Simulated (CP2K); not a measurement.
**TeAs: atomic charges with LDA**

TeAs:

```
Te As
1.0
     4.02184    0.00000    0.00000
     2.01092    3.48301    0.00000
     2.01092    1.16100    3.28382
Te As
1 1
Direct
  0.50000 0.50000 0.50000
  0.00000 0.00000 0.00000
```

The cell comes from a database or a generator and needn't be the stable form of this composition.

The cell isn't the ideal one: volume scaled by 0.88.

```yaml
Program: CP2K 2026.2
Task: atomic charges
Functional: LDA
Potentials_or_basis: GTH_POTENTIALS Te GTH-PADE-q6, As GTH-PADE-q5; TZVP-MOLOPT-PBE-GTH basis
Density_cutoff: 6123 eV
k_mesh: 8 × 8 × 8
Occupations: gaussian, width 0.1 eV
Spin: no spin polarisation
SCF_solver: diagonalisation with k points
Quickstep_method: GPW
EPS_DEFAULT: 1.0E-10
EPS_SCF: 1.0E-6
MAX_SCF: 100
SCF_GUESS: ATOMIC
k_points_reduced_by_the_point_group: yes
Mesh_centred_on_Gamma: yes
CHOLESKY: OFF
EPS_EIGVAL: 1.0E-7
MIXING_METHOD: BROYDEN_MIXING
MIXING_ALPHA: 0.4
NBUFFER: 8
NGRIDS: 4
Basis_sets: Te TZVP-MOLOPT-PBE-GTH-q6, As TZVP-MOLOPT-PBE-GTH-q5
Potentials: Te GTH-PADE-q6 of GTH_POTENTIALS, As GTH-PADE-q5 of GTH_POTENTIALS
ADDED_MOS: "[10]"
Hirshfeld_SHAPE_FUNCTION: GAUSSIAN
VORONOI_RADII: VDW
REL_CUTOFF_Ry: 60 Ry
MIXING_BETA_1/bohr: 1.5 1/bohr
CUTOFF_of_the_grids: 450 Ry
```

| Item | Value |
| --- | --- |
| Pressure | 6.6 GPa |
| Band gap on the k mesh | none (metal or under the smearing width) |
| Mulliken charges | Te +0.16; As -0.16 e |
| Hirshfeld charges | Te -0.12; As +0.12 e |
| Voronoi charges | Te -0.31; As +0.31 e |

Levels at points of the mesh, in eV from the Fermi level:
```
           k point  band 2  band 3  band 4  band 5  band 6  band 7  band 8  band 9
(0.00, 0.00, 0.00)   -6.50   -2.84   -2.84   -2.84    2.74    2.74    2.74    5.46
(0.00, 0.00, 0.50)  -12.00   -1.94   -1.94   -1.52   -1.52   -1.17   -0.44    9.85
(0.00, 0.50, 0.50)   -9.64   -7.44   -5.05   -5.05    2.48    4.84    4.84    6.75
```

Run time: 13 s on 1 thread of Arm Neoverse V1, with other jobs on the host, peak memory 0.26 GiB.

Caveat: Hirshfeld charges from Gaussian shapes aren't those from atomic densities; Mulliken charges move with the basis; the basis of atomic orbitals isn't converged, which shifts pressures, moduli and gaps. Spin-orbit coupling is left out, which matters for the levels of Te.
